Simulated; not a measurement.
# Ta3H: what a guessed cell relaxes into

Aim: relax a trial structure of Ta3H and see where it ends.

Program: an electronic-structure code. Level of theory: DFT PBE, scalar-relativistic, plane waves, PAW. These are calculated values, not measurements.

**1. Starting point**

The structure is tetragonal, space group P4/mmm (No. 123). The conventional cell has a = 3.066 Å, b = 3.066 Å, c = 7.769 Å, α = 90.00°, β = 90.00°, γ = 90.00°. Ta (site symmetry 4mm) has 4 H at 2.83 Å and 8 Ta at 3.00 to 3.07 Å in its first shell of neighbours. Around Ta (site symmetry 4/mmm) lie 12 Ta at 3.00 to 3.07 Å. H (site symmetry 4/mmm) is surrounded by 8 Ta at 2.83 Å.

As a file:

```
CELL_PARAMETERS angstrom
3.06606 0.00000 0.00000
0.00000 3.06606 0.00000
0.00000 0.00000 7.76875
ATOMIC_POSITIONS crystal
Ta 0.50000 0.50000 0.76619
Ta 0.00000 0.00000 0.50000
Ta 0.50000 0.50000 0.23381
H 0.00000 0.00000 0.00000
```

A structure generator made this guess: species swapped into a database cell of Tb3Mg (P4/mmm, No. 123), with Ta on the Tb sites and H on the Mg sites. Its size is a rough estimate.

**2. The guess as it stands, on a coarse mesh**

Contents of input.yaml:

```yaml
crystal:
  lattice:
    - [3.0660561, 0.0, 0.0]
    - [0.0, 3.0660561, 0.0]
    - [0.0, 0.0, 7.76875312]
  atoms:
    - { symbol: Ta, position: [0.5, 0.5, 0.7661913] }
    - { symbol: Ta, position: [0.0, 0.0, 0.5] }
    - { symbol: Ta, position: [0.5, 0.5, 0.2338087] }
    - { symbol: H, position: [0.0, 0.0, 0.0] }
basis:
  ecutwfc: 420
kpoints:
  mp_grid: { grid: [6, 6, 2] }
hamiltonian:
  xc: pbe
scf:
  occupations: { method: gaussian, width: 0.1 }
  lower_state_search: "off"
output:
  forces: true
  stress: true
  eigenvalues: true
```

Launch:

```console
dft run input.yaml --threads 1 --pin off --max-ram 2560MiB --backend cpu --events-out ev --progress --plain --runs-dir out
```

What it wrote, cut to the lines that bear on the results:

```text
[...]
SCF converged after 7 iterations
Free energy (F): -29809.188039 eV
[...]
E sigma→0 (E₀):  -29809.169311 eV
Entropy (-TS):   -0.037456 eV (-9.364 meV/atom)
Fermi energy:    13.941104 eV
[...]
--- Forces (eV/Å), atoms counted from 1 ---
  atom   1  Ta     0.00000000     0.00000000     0.96352825
  atom   2  Ta    -0.00000000     0.00000000     0.00000000
  atom   3  Ta    -0.00000000     0.00000000    -0.96352825
  atom   4  H      0.00000000     0.00000000     0.00000000
[...]
--- Stress (GPa, compression-positive) ---
      -18.640951       0.000000      -0.000000
        0.000000     -18.640951      -0.000000
       -0.000000      -0.000000     -14.412990
  P = ⅓ Tr σ = -17.2316 GPa (-172.316 kbar)
--- Band table (eV; the first three rows and the last of 20) ---
  k-point 0: bands = ["-54.3933", "-54.3892", "-53.9401", "-21.0449", "-20.9513", "-20.6506", "-20.6506", "-20.6088", "-20.6088", "-20.2831", "-20.1947", "-20.1947", "5.9167", "8.6076", "8.8849", "10.6129", "10.8259", "12.0651", "13.6032", "14.5167", "14.5167", "15.1346", "15.6798", "15.6798"]
[...]
```

Run time: 1.9 s. Hardware: 1 thread of Arm Neoverse V1, shared host; peak memory 0.32 GiB.

Read-out: pressure -17.2 GPa, largest force 0.96 eV/Å, gap on this mesh none (metal). A guess like this is first relaxed loosely on the coarse mesh.

**3. Coarse relaxation**

input.yaml, as its differences from that of step 2:

```diff
@@ -23 +23,6 @@
   eigenvalues: true
+relax:
+  adjacent_minimum: "off"
+  f_tol: 0.04
+  max_steps: 70
+  cell: { stress_tol: 0.4 }
```

Launch:

```console
dft run input.yaml --threads 1 --pin off --max-ram 2560MiB --backend cpu --events-out ev --progress --plain --runs-dir out
```

What it wrote:

```text
Warning: RAYON_NUM_THREADS=1 ignored (pool sized by the plan → 1); use --threads N
Engine: dft, aarch64-unknown-linux-gnu
Pseudopotentials: kind: paw
Pseudopotential: Ta, paw, valence charge 13, recommended cutoff 420 eV (normal), Ta.paw
Pseudopotential: H, paw, valence charge 1, recommended cutoff 420 eV (normal), H.paw
Functional definition: PBE
  parameter kappa = 0.804
  parameter beta = 0.06672455060314922
  exchange = pbe_x(kappa = kappa, mu = beta*pi^2/3)
  correlation = pbe_c(beta = beta)
Crystal: 4 atoms, lattice volume = 73.032 Å³
Basis set: ecut = 420 eV, 1425 PW (Γ), exchange–correlation on 48×48×108 points (8 copies of the dense FFT grid, shifted against one another)
Bands: 24, of which v1, the nominal top of the filled ones, is band 20 counted from 1 (19 counted from 0)
Symmetry: 16 space group operations
Space group: P4/mmm (ITA 123), of the structure as read, at distance tolerance 4.2e-5 Å
k-points: 20 of 72
Non-local potential: Ta, projectors of the file, l = 0: 3, l = 1: 2, l = 2: 2, l = 3: 1
Non-local potential: H, projectors of the file, l = 0: 2, l = 1: 1
PAW form: soft (Blöchl's): semilocal exchange-correlation on the pseudo side does not see the compensation charge
PAW one-centre angular grid: Ta, 590 points (default); XC on 64 Gauss nodes
PAW one-centre angular grid: H, 110 points (default); XC on 64 Gauss nodes
Initial density: superposition of atomic densities (neutral atoms: chi_scale 0, normalization atom), corrected by the library's trained network
Initial wavefunctions: pseudopotential atomic-orbital guess
Functional: x = pbe(κ = 0.804, μ = 0.2195149727645171), c = pbe(β = 0.06672455060314922)
SCF iter   1: F=—  HF=-29809.238346 eV  |F-HF|=—  |Δ(HF+E_count)|=         —  Δρ=1.20e-2  dr2=7.11e-1  ethr=1.77e-3  ⟨swp⟩=4.0  Hψ=2000  notcnv=0
preconditioner: auto → Kerker (q_TF=auto, 2.468 Å⁻¹)  [metal: Δε(μ)=0.013 eV  Ē_g=3.324 eV  σ=0.100 eV  W_gap=0.07  n_scr=18 (ndim 8)  ℏωp=17.4 eV  f_vac=0.000  D(μ)=6.64/eV (n_scr^D=74)]
SCF iter   2: F=—  HF=-29809.196981 eV  |F-HF|=—  |Δ(HF+E_count)|=   4.14e-2  Δρ=5.17e-3  dr2=1.17e-1  ethr=1.77e-3  ⟨swp⟩=1.0  Hψ=640  notcnv=0
SCF iter   3: F=—  HF=-29809.188460 eV  |F-HF|=—  |Δ(HF+E_count)|=   8.52e-3  Δρ=1.34e-3  dr2=2.28e-3  ethr=2.92e-4  ⟨swp⟩=1.6  Hψ=496  notcnv=0
SCF iter   4: F=—  HF=-29809.188047 eV  |F-HF|=—  |Δ(HF+E_count)|=   4.13e-4  Δρ=2.33e-4  dr2=1.36e-4  ethr=5.70e-6  ⟨swp⟩=2.0  Hψ=630  notcnv=0
SCF iter   5: F=—  HF=-29809.188042 eV  |F-HF|=—  |Δ(HF+E_count)|=   5.15e-6  Δρ=7.64e-5  dr2=5.78e-6  ethr=3.39e-7  ⟨swp⟩=2.0  Hψ=579  notcnv=0
SCF iter   6: F=—  HF=-29809.188039 eV  |F-HF|=—  |Δ(HF+E_count)|=   3.17e-6  Δρ=1.30e-5  dr2=1.29e-7  ethr=1.44e-8  ⟨swp⟩=2.1  Hψ=624  notcnv=0
SCF iter   7: F=-29809.188039 eV  HF=-29809.188039 eV  |F-HF|=4.00e-10  |Δ(HF+E_count)|=   1.28e-8  Δρ=2.00e-6  dr2=2.95e-9  ethr=2.50e-10  ⟨swp⟩=5.4  Hψ=1747  notcnv=0
SCF 1 converged in 7 iterations: F = -29809.188039 eV  dr2 = 2.95e-9
relax step   1: F+E_penalty+E_count = -29809.18803910 eV  Δ(F+E_penalty+E_count) = +0.000e0 eV  max|allowed force component| = 9.635e-1 eV/Å  Δτ_max = 0.0000 Å  P = -17.232 GPa  Ω = 73.032 Å³  (7 SCF iters, dr2 threshold 1.00e-7 eV, accepted)
Crystal: 4 atoms, lattice volume = 63.255 Å³
Basis set: ecut = 420 eV, 1229 PW (Γ), exchange–correlation on 48×48×108 points (8 copies of the dense FFT grid, shifted against one another)
Initial density: handed on by an earlier stage of this run
Initial wavefunctions: those handed on with the density
iter 1 solved again at ethr=3.20e-4 eV; its pass at ethr=3.10e-3 eV (dr2=1.28e-1 eV) is discarded
SCF iter   1: F=—  HF=-29810.413861 eV  |F-HF|=—  |Δ(HF+E_count)|=         —  Δρ=1.36e-2  dr2=1.28e-1  ethr=3.20e-4  ⟨swp⟩=1.0  Hψ=2910  notcnv=0
preconditioner: auto → Kerker (q_TF=auto, 2.528 Å⁻¹)  [metal: Δε(μ)=0.050 eV  Ē_g=3.849 eV  σ=0.100 eV  W_gap=0.26  n_scr=16 (ndim 8)  ℏωp=18.7 eV  f_vac=0.000  D(μ)=2.60/eV (n_scr^D=18)]
SCF iter   2: F=—  HF=-29810.400391 eV  |F-HF|=—  |Δ(HF+E_count)|=   1.35e-2  Δρ=7.94e-3  dr2=4.22e-2  ethr=3.20e-4  ⟨swp⟩=1.0  Hψ=480  notcnv=0
SCF iter   3: F=—  HF=-29810.392606 eV  |F-HF|=—  |Δ(HF+E_count)|=   7.78e-3  Δρ=1.12e-3  dr2=1.83e-3  ethr=1.06e-4  ⟨swp⟩=2.0  Hψ=596  notcnv=0
SCF iter   4: F=—  HF=-29810.392388 eV  |F-HF|=—  |Δ(HF+E_count)|=   2.18e-4  Δρ=2.21e-4  dr2=4.20e-5  ethr=4.57e-6  ⟨swp⟩=2.0  Hψ=622  notcnv=0
SCF iter   5: F=—  HF=-29810.392387 eV  |F-HF|=—  |Δ(HF+E_count)|=   9.93e-7  Δρ=4.52e-5  dr2=1.50e-6  ethr=1.05e-7  ⟨swp⟩=1.9  Hψ=560  notcnv=0
SCF iter   6: F=-29810.392387 eV  HF=-29810.392387 eV  |F-HF|=9.12e-9  |Δ(HF+E_count)|=   6.12e-8  Δρ=8.18e-6  dr2=4.06e-8  ethr=1.00e-9  ⟨swp⟩=6.7  Hψ=2097  notcnv=0
SCF 2 converged in 6 iterations: F = -29810.392387 eV  dr2 = 4.06e-8
relax step   2: F+E_penalty+E_count = -29810.39238704 eV  Δ(F+E_penalty+E_count) = -1.204e0 eV  max|allowed force component| = 2.236e0 eV/Å  Δτ_max = 0.1262 Å  P = -5.393 GPa  Ω = 63.255 Å³  energy of the carried Pulay correction = +4.013e-3 eV  (6 SCF iters, dr2 threshold 4.00e-7 eV, accepted)
Crystal: 4 atoms, lattice volume = 58.417 Å³
Basis set: ecut = 420 eV, 1133 PW (Γ), exchange–correlation on 48×48×108 points (8 copies of the dense FFT grid, shifted against one another)
SCF iter   1: F=—  HF=-29811.219131 eV  |F-HF|=—  |Δ(HF+E_count)|=         —  Δρ=2.45e-2  dr2=2.07e0  ethr=3.10e-3  ⟨swp⟩=7.3  Hψ=2320  notcnv=0
preconditioner: auto → Kerker (q_TF=auto, 2.561 Å⁻¹)  [metal: Δε(μ)=0.024 eV  Ē_g=4.262 eV  σ=0.100 eV  W_gap=0.13  n_scr=16 (ndim 8)  ℏωp=19.4 eV  f_vac=0.000  D(μ)=4.66/eV (n_scr^D=56)]
SCF iter   2: F=—  HF=-29811.082212 eV  |F-HF|=—  |Δ(HF+E_count)|=   1.37e-1  Δρ=1.05e-2  dr2=1.43e-1  ethr=3.10e-3  ⟨swp⟩=1.8  Hψ=662  notcnv=0
SCF iter   3: F=—  HF=-29811.068401 eV  |F-HF|=—  |Δ(HF+E_count)|=   1.38e-2  Δρ=4.61e-3  dr2=2.59e-2  ethr=3.56e-4  ⟨swp⟩=1.4  Hψ=487  notcnv=0
SCF iter   4: F=—  HF=-29811.065638 eV  |F-HF|=—  |Δ(HF+E_count)|=   2.76e-3  Δρ=6.88e-4  dr2=2.43e-4  ethr=6.47e-5  ⟨swp⟩=2.1  Hψ=588  notcnv=0
SCF iter   5: F=—  HF=-29811.065614 eV  |F-HF|=—  |Δ(HF+E_count)|=   2.41e-5  Δρ=1.50e-4  dr2=3.56e-5  ethr=6.08e-7  ⟨swp⟩=2.2  Hψ=716  notcnv=0
SCF iter   6: F=—  HF=-29811.065611 eV  |F-HF|=—  |Δ(HF+E_count)|=   2.74e-6  Δρ=3.38e-5  dr2=1.33e-6  ethr=8.91e-8  ⟨swp⟩=1.6  Hψ=513  notcnv=0
SCF iter   7: F=-29811.065611 eV  HF=-29811.065611 eV  |F-HF|=8.92e-9  |Δ(HF+E_count)|=   1.53e-7  Δρ=4.58e-6  dr2=1.58e-8  ethr=1.00e-9  ⟨swp⟩=6.2  Hψ=2034  notcnv=0
SCF 3 converged in 7 iterations: F = -29811.065611 eV  dr2 = 1.58e-8
relax step   3: F+E_penalty+E_count = -29811.06561109 eV  Δ(F+E_penalty+E_count) = -6.732e-1 eV  max|allowed force component| = 2.920e-1 eV/Å  Δτ_max = 0.1943 Å  P = +1.408 GPa  Ω = 58.417 Å³  energy of the carried Pulay correction = +6.221e-3 eV  (7 SCF iters, dr2 threshold 4.00e-7 eV, accepted)
Crystal: 4 atoms, lattice volume = 58.481 Å³
Basis set: ecut = 420 eV, 1141 PW (Γ), exchange–correlation on 48×48×108 points (8 copies of the dense FFT grid, shifted against one another)
iter 1 solved again at ethr=2.08e-4 eV; its pass at ethr=3.10e-3 eV (dr2=8.34e-2 eV) is discarded
SCF iter   1: F=—  HF=-29811.106389 eV  |F-HF|=—  |Δ(HF+E_count)|=         —  Δρ=5.37e-3  dr2=8.36e-2  ethr=2.08e-4  ⟨swp⟩=1.0  Hψ=2616  notcnv=0
preconditioner: auto → Kerker (q_TF=auto, 2.561 Å⁻¹)  [metal: Δε(μ)=0.050 eV  Ē_g=4.302 eV  σ=0.100 eV  W_gap=0.27  n_scr=18 (ndim 8)  ℏωp=19.4 eV  f_vac=0.000  D(μ)=3.66/eV (n_scr^D=38)]
SCF iter   2: F=—  HF=-29811.100407 eV  |F-HF|=—  |Δ(HF+E_count)|=   5.98e-3  Δρ=2.64e-3  dr2=1.05e-2  ethr=2.08e-4  ⟨swp⟩=1.4  Hψ=492  notcnv=0
SCF iter   3: F=—  HF=-29811.098894 eV  |F-HF|=—  |Δ(HF+E_count)|=   1.51e-3  Δρ=9.48e-4  dr2=2.05e-3  ethr=2.63e-5  ⟨swp⟩=1.2  Hψ=487  notcnv=0
SCF iter   4: F=—  HF=-29811.098616 eV  |F-HF|=—  |Δ(HF+E_count)|=   2.77e-4  Δρ=1.85e-4  dr2=2.11e-5  ethr=5.13e-6  ⟨swp⟩=1.9  Hψ=542  notcnv=0
SCF iter   5: F=—  HF=-29811.098619 eV  |F-HF|=—  |Δ(HF+E_count)|=   2.58e-6  Δρ=6.28e-5  dr2=7.00e-6  ethr=5.26e-8  ⟨swp⟩=2.0  Hψ=643  notcnv=0
SCF iter   6: F=—  HF=-29811.098618 eV  |F-HF|=—  |Δ(HF+E_count)|=   6.70e-7  Δρ=1.60e-5  dr2=4.64e-7  ethr=1.75e-8  ⟨swp⟩=1.7  Hψ=515  notcnv=0
SCF iter   7: F=-29811.098618 eV  HF=-29811.098618 eV  |F-HF|=9.58e-9  |Δ(HF+E_count)|=   6.41e-8  Δρ=2.75e-6  dr2=1.06e-8  ethr=1.00e-9  ⟨swp⟩=5.8  Hψ=1745  notcnv=0
SCF 4 converged in 7 iterations: F = -29811.098618 eV  dr2 = 1.06e-8
relax step   4: F+E_penalty+E_count = -29811.09861818 eV  Δ(F+E_penalty+E_count) = -3.301e-2 eV  max|allowed force component| = 1.646e-2 eV/Å  Δτ_max = 0.0241 Å  P = +0.620 GPa  Ω = 58.481 Å³  energy of the carried Pulay correction = +6.190e-3 eV  (7 SCF iters, dr2 threshold 4.00e-7 eV, accepted)
Crystal: 4 atoms, lattice volume = 58.661 Å³
Basis set: ecut = 420 eV, 1173 PW (Γ), exchange–correlation on 48×48×108 points (8 copies of the dense FFT grid, shifted against one another)
iter 1 solved again at ethr=2.29e-5 eV; its pass at ethr=3.10e-3 eV (dr2=9.15e-3 eV) is discarded
SCF iter   1: F=—  HF=-29811.109175 eV  |F-HF|=—  |Δ(HF+E_count)|=         —  Δρ=3.11e-3  dr2=9.32e-3  ethr=2.29e-5  ⟨swp⟩=1.2  Hψ=2586  notcnv=0
preconditioner: auto → Kerker (q_TF=auto, 2.560 Å⁻¹)  [metal: Δε(μ)=0.022 eV  Ē_g=4.319 eV  σ=0.100 eV  W_gap=0.12  n_scr=18 (ndim 8)  ℏωp=19.4 eV  f_vac=0.000  D(μ)=2.74/eV (n_scr^D=26)]
SCF iter   2: F=—  HF=-29811.107863 eV  |F-HF|=—  |Δ(HF+E_count)|=   1.31e-3  Δρ=1.76e-3  dr2=2.26e-3  ethr=2.29e-5  ⟨swp⟩=1.1  Hψ=482  notcnv=0
SCF iter   3: F=—  HF=-29811.107251 eV  |F-HF|=—  |Δ(HF+E_count)|=   6.12e-4  Δρ=4.17e-4  dr2=4.31e-4  ethr=5.66e-6  ⟨swp⟩=2.4  Hψ=597  notcnv=0
SCF iter   4: F=—  HF=-29811.107206 eV  |F-HF|=—  |Δ(HF+E_count)|=   4.50e-5  Δρ=1.20e-4  dr2=1.04e-5  ethr=1.08e-6  ⟨swp⟩=1.8  Hψ=504  notcnv=0
SCF iter   5: F=—  HF=-29811.107212 eV  |F-HF|=—  |Δ(HF+E_count)|=   5.62e-6  Δρ=1.99e-5  dr2=2.97e-7  ethr=1.00e-9  ⟨swp⟩=5.2  Hψ=2360  notcnv=0
SCF iter   6: F=-29811.107212 eV  HF=-29811.107212 eV  |F-HF|=7.01e-9  |Δ(HF+E_count)|=   1.10e-8  Δρ=3.97e-6  dr2=1.28e-8  ethr=7.42e-10  ⟨swp⟩=3.0  Hψ=1623  notcnv=0
SCF 5 converged in 6 iterations: F = -29811.107212 eV  dr2 = 1.28e-8
relax step   5: F+E_penalty+E_count = -29811.10721181 eV  Δ(F+E_penalty+E_count) = -8.594e-3 eV  max|allowed force component| = 7.436e-2 eV/Å  Δτ_max = 0.0012 Å  P = +0.046 GPa  Ω = 58.661 Å³  energy of the carried Pulay correction = +6.106e-3 eV  (6 SCF iters, dr2 threshold 4.00e-7 eV, accepted)
Crystal: 4 atoms, lattice volume = 58.655 Å³
iter 1 solved again at ethr=3.99e-6 eV; its pass at ethr=3.10e-3 eV (dr2=1.59e-3 eV) is discarded
SCF iter   1: F=—  HF=-29811.107914 eV  |F-HF|=—  |Δ(HF+E_count)|=         —  Δρ=7.42e-4  dr2=1.67e-3  ethr=3.99e-6  ⟨swp⟩=3.0  Hψ=2505  notcnv=0
preconditioner: auto → Kerker (q_TF=auto, 2.560 Å⁻¹)  [metal: Δε(μ)=0.027 eV  Ē_g=4.320 eV  σ=0.100 eV  W_gap=0.15  n_scr=18 (ndim 8)  ℏωp=19.4 eV  f_vac=0.000  D(μ)=2.77/eV (n_scr^D=26)]
SCF iter   2: F=—  HF=-29811.107788 eV  |F-HF|=—  |Δ(HF+E_count)|=   1.27e-4  Δρ=3.41e-4  dr2=2.21e-4  ethr=3.99e-6  ⟨swp⟩=1.2  Hψ=485  notcnv=0
SCF iter   3: F=—  HF=-29811.107769 eV  |F-HF|=—  |Δ(HF+E_count)|=   1.82e-5  Δρ=1.15e-4  dr2=4.95e-5  ethr=5.52e-7  ⟨swp⟩=1.4  Hψ=493  notcnv=0
SCF iter   4: F=—  HF=-29811.107764 eV  |F-HF|=—  |Δ(HF+E_count)|=   5.83e-6  Δρ=3.25e-5  dr2=9.05e-7  ethr=1.24e-7  ⟨swp⟩=1.9  Hψ=532  notcnv=0
SCF iter   5: F=-29811.107763 eV  HF=-29811.107763 eV  |F-HF|=3.10e-7  |Δ(HF+E_count)|=   2.53e-7  Δρ=1.46e-5  dr2=3.38e-7  ethr=1.00e-9  ⟨swp⟩=6.3  Hψ=2092  notcnv=0
SCF 6 converged in 5 iterations: F = -29811.107763 eV  dr2 = 3.38e-7
relax step   6: F+E_penalty+E_count = -29811.10776295 eV  Δ(F+E_penalty+E_count) = -5.511e-4 eV  max|allowed force component| = 1.141e-2 eV/Å  Δτ_max = 0.0042 Å  P = -0.011 GPa  Ω = 58.655 Å³  energy of the carried Pulay correction = +6.108e-3 eV  (5 SCF iters, dr2 threshold 4.00e-7 eV, accepted)
Basis set: ecut = 420 eV, 1173 PW (Γ), exchange–correlation on 40×40×108 points (8 copies of the dense FFT grid, shifted against one another)
Initial wavefunctions: pseudopotential atomic-orbital guess (no wavefunctions were taken with the density)
iter 1 solved again at ethr=2.42e-8 eV; its pass at ethr=3.10e-3 eV (dr2=9.68e-6 eV) is discarded
SCF iter   1: F=—  HF=-29811.104992 eV  |F-HF|=—  |Δ(HF+E_count)|=         —  Δρ=2.33e-4  dr2=3.70e-6  ethr=2.42e-8  ⟨swp⟩=3.5  Hψ=3411  notcnv=0
preconditioner: auto → Kerker (q_TF=auto, 2.560 Å⁻¹)  [metal: Δε(μ)=0.027 eV  Ē_g=4.321 eV  σ=0.100 eV  W_gap=0.15  n_scr=18 (ndim 8)  ℏωp=19.4 eV  f_vac=0.000  D(μ)=2.76/eV (n_scr^D=26)]
SCF iter   2: F=—  HF=-29811.105038 eV  |F-HF|=—  |Δ(HF+E_count)|=   4.57e-5  Δρ=1.24e-4  dr2=9.63e-7  ethr=9.24e-9  ⟨swp⟩=2.0  Hψ=538  notcnv=0
SCF iter   3: F=—  HF=-29811.105042 eV  |F-HF|=—  |Δ(HF+E_count)|=   4.19e-6  Δρ=1.04e-5  dr2=4.74e-8  ethr=2.41e-9  ⟨swp⟩=2.2  Hψ=721  notcnv=0
SCF iter   4: F=-29811.105042 eV  HF=-29811.105042 eV  |F-HF|=5.31e-10  |Δ(HF+E_count)|=   2.64e-8  Δρ=2.24e-6  dr2=1.44e-9  ethr=6.40e-12  ⟨swp⟩=3.5  Hψ=1987  notcnv=0
SCF 7 converged in 4 iterations: F = -29811.105042 eV  dr2 = 1.44e-9
relax step   7: F+E_penalty+E_count = -29811.10504234 eV  Δ(F+E_penalty+E_count) = +2.721e-3 eV  max|allowed force component| = 1.126e-2 eV/Å  Δτ_max = 0.0000 Å  P = -0.068 GPa  Ω = 58.655 Å³  stress off target by 7.62e-2 GPa  SCF on the basis re-selected at this cell (its energy is not comparable with the rows above)  (4 SCF iters)
basis re-selected at this cell: Δ(F+E_penalty+E_count) = +2.721e-3 eV, ΔP = -0.057 GPa vs the last step (what re-selecting the basis moved, of the pressure what is left beyond the Pulay correction that the steps carried, after the strain that the cell walked since its last selection, with what the two solves' SCF thresholds leave and, on support functions, any second-order correction that the steps lacked; it is no measure of the basis error at this ecutwfc). The dense FFT grid was sized anew with the basis: this SCF ran on 20×20×54 points, the steps before it on 24×24×54, so part of this shift can come from that change (see relax.cell in the input reference). This SCF's stress stands 7.62e-2 GPa from its target on what of the cell is left free (relax.cell.stress_tol is 4.00e-1 GPa) and its largest allowed force component is 1.13e-2 eV/Å (relax.f_tol is 4.00e-2 eV/Å): within both
SCF converged after 4 iterations
Free energy (F): -29811.105042 eV
Harris-Foulkes:  -29811.105042 eV  (|F-HF|=5.31e-10)
Internal energy: -29811.091269 eV  (E = F + TS)
E sigma→0 (E₀):  -29811.098156 eV
Entropy (-TS):   -0.013773 eV (-3.443 meV/atom)
Fermi energy:    17.847801 eV
--- Per-component energies (eV) ---
  E_band       = -350.555778
  E_kinetic    = 1110.279160
  E_local      = -1809.027579  (includes V_loc(G=0)·N_el)
  E_nonlocal   = 46.765593
  E_hartree    = 631.908546
  E_xc         = -663.652975
  E_vxc        = -622.919542  (∫ρ·V_xc dr)
  E_paw        = -25190.449093  (= ΣΔE_a)
  E_vpaw       = -339.469395  (= ΣTr[D̂ρ^β])
  E_aug_tail   = -0.000456  (compensation charges beyond the density's cutoff)
  E_ewald      = -3936.914465
  E_smearing   = -0.013773  (= −TS)
  E_closure    = 0.000000  (closes the sum)
  Σ components = -29811.105042   (vs F -29811.105042, Δ=0.00e0)
--- Forces (eV/Å), atoms counted from 1 ---
  atom   1  Ta    -0.00000000     0.00000000     0.01126406
  atom   2  Ta    -0.00000000     0.00000000     0.00000000
  atom   3  Ta     0.00000000    -0.00000000    -0.01126406
  atom   4  H     -0.00000000     0.00000000     0.00000000
  max |Σ_I F_I| component: 1.73e-18 eV/Å
--- Stress (GPa, compression-positive) ---
       -0.076189      -0.000000       0.000000
       -0.000000      -0.076189       0.000000
        0.000000       0.000000      -0.052081
  P = ⅓ Tr σ = -0.0682 GPa (-0.682 kbar)
--- Band table (eV; the first three rows and the last of 20) ---
  k-point 0: bands = ["-49.8063", "-49.7723", "-49.6497", "-16.6317", "-16.5206", "-15.8876", "-15.8876", "-15.8755", "-15.8199", "-15.8199", "-15.6656", "-15.6656", "8.3351", "11.7300", "12.3947", "14.6250", "14.6507", "15.6310", "16.2163", "17.8600", "18.1638", "20.0161", "20.0161", "20.1800"]
  k-point 1: bands = ["-49.8008", "-49.7790", "-49.6484", "-16.7955", "-16.1764", "-16.0571", "-15.8595", "-15.8595", "-15.8543", "-15.8543", "-15.6593", "-15.6593", "8.6717", "10.5442", "13.1483", "14.8617", "15.1688", "15.1783", "16.4810", "16.9860", "18.5762", "19.3281", "19.3281", "21.8843"]
  k-point 2: bands = ["-49.7875", "-49.7550", "-49.6337", "-16.6168", "-16.4718", "-16.1476", "-16.0897", "-15.9225", "-15.8629", "-15.8585", "-15.7975", "-15.6494", "8.9996", "12.1903", "13.1179", "14.7326", "15.3438", "16.2565", "16.7698", "17.5035", "17.7506", "19.2837", "20.1884", "20.2032"]
  k-point 19: bands = ["-49.6620", "-49.6351", "-49.5179", "-16.7702", "-16.7702", "-16.7443", "-16.7443", "-16.4820", "-16.4820", "-16.3678", "-15.9978", "-15.9636", "11.7021", "13.8047", "13.8656", "14.5277", "14.5277", "17.4684", "17.8231", "17.8231", "18.1586", "18.1586", "19.0329", "21.2614"]
--- Relaxed structure (6 steps of the walk, 6 accepted, 1 SCFs on fresh bases) ---
  F+E_penalty+E_count = -29811.10504234 eV   max|allowed force component| = 1.126e-2 eV/Å   (the final SCF, on the basis selected at the relaxed cell)
  cell:  # Å, volume = 58.6551 Å³
    - [2.7889707712757676, -1.4833354530585254e-33, -2.5268575295963497e-33]
    - [-1.0595253236132324e-33, 2.7889707712757676, 4.0284035741544776e-35]
    - [-6.40253526895582e-33, 1.0207142927140751e-34, 7.540805431717772]
  atoms:
    - { symbol: Ta, position: [0.5, 0.5, 0.8112508521613071] }
    - { symbol: Ta, position: [-5.212259749030413e-34, -1.5568689235070243e-34, 0.49999999999999994] }
    - { symbol: Ta, position: [0.5, 0.5, 0.18874914783869304] }
    - { symbol: H, position: [-6.353227518030831e-34, 6.956222849712235e-35, 6.977967736510491e-21] }
```

Run time: 14 s. Hardware: 1 thread of Arm Neoverse V1, shared host; peak memory 0.34 GiB.

The steps of the relaxation:

```
step  energy from step 1 (eV/cell)  largest force component (eV/Å)  pressure (GPa)  volume (Å³)
   1                        0.0000                          0.9635          -17.23        73.03
   2                       -1.2043                          2.2363           -5.39        63.26
   3                       -1.8776                          0.2920            1.41        58.42
   4                       -1.9106                          0.0165            0.62        58.48
   5                       -1.9192                          0.0744            0.05        58.66
   6                       -1.9197                          0.0114           -0.01        58.66
   7                       -1.9170                          0.0113           -0.07        58.66
```

Step 1 is the start. Step 7 repeats the geometry before it on a plane-wave basis chosen anew for that cell, so its energy need not be comparable with the rows above.

|  | before | after | change |
| --- | --- | --- | --- |
| a (Å) | 3.066 | 2.789 | -9.0 % |
| b (Å) | 3.066 | 2.789 | -9.0 % |
| c (Å) | 7.769 | 7.541 | -2.9 % |
| volume (Å³/atom) | 18.26 | 14.66 | -19.7 % |
| shortest distance (Å) | 2.828 | 2.432 | -14.0 % |
| space group (0.01 Å) | P4/mmm | P4/mmm | same |

Forces and stress were held to the start's 16 operations: a distortion of lower symmetry was not tested.

(Continued in part 2 of 3.)
